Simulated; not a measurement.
**MnNiO2: single point with PBEsol**

The system is MnNiO2.

```
CELL_PARAMETERS angstrom
3.09444 0.00000 0.00000
0.00000 3.09444 0.00000
0.00000 0.00000 4.37409
ATOMIC_POSITIONS crystal
Ni 0.00000 0.00000 0.00000
Mn 0.50000 0.50000 0.50000
O 0.00000 0.00000 0.50000
O 0.50000 0.50000 0.00000
```

The cell comes from a database or a generator and needn't be the stable form of this composition.

```json
{
  "Program": "unnamed code",
  "Task": "single point",
  "Functional": "PBEsol",
  "Potentials or basis": "built-in PAW",
  "Cutoff": "420 eV (not typed: the program's choice for these potentials)",
  "k mesh": "9 × 9 × 6",
  "Occupations": "fermi-dirac, width 0.05 eV",
  "Spin": "collinear spin, ferrimagnetic start",
  "Starting moments": "[1.0, -2.0, 0.0, 0.0] μB"
}
```

* Pressure: -14.5 GPa
* Band gap on the k mesh: none (metal or under the smearing width)
* Net moment: -2.95 μB per cell
* Absolute moment: 5.93 μB per cell
* Site moments: Ni +1.31; Mn -3.91; O -0.04, +0.13 μB

Stress tensor (GPa, compression positive):
```
-13.89   0.00   0.00
  0.00 -13.89   0.00
  0.00   0.00 -15.80
```

Levels at points of the mesh, in eV from the Fermi level:
Spin up:
```csv
k point,band 18,band 19,band 20,band 21,band 22,band 23,band 24,band 25
"(0.00, 0.00, 0.00)",-2.67,-2.50,-2.03,-2.03,-0.15,0.57,1.43,1.55
"(0.00, 0.00, -0.50)",-2.66,-1.75,-1.52,-1.52,-0.27,1.41,1.78,1.84
```
Spin down:
```csv
k point,band 21,band 22,band 23,band 24,band 25,band 26,band 27,band 28
"(0.00, 0.00, 0.00)",-2.37,-1.84,-0.95,-0.95,-0.39,-0.23,0.25,5.32
"(0.00, 0.00, -0.50)",-1.84,-1.40,-0.78,-0.78,-0.41,0.06,4.16,4.31
```

Run time: 12 s on 2 threads of Arm Neoverse V1 (shared host), peak memory 0.44 GiB.

Caveat: the pressure holds a Pulay correction of +0.7 GPa for the finite cutoff; semilocal functionals often make such compounds metallic where correlation or magnetic order opens a gap, which also shifts bond lengths; the PAW data sets come from PBE, with cores solved anew for the run's functional, which leaves a small shift of forces and pressure. With open d or f shells a metallic result of PBEsol can be an artefact of self-interaction; +U or a hybrid may open a gap.
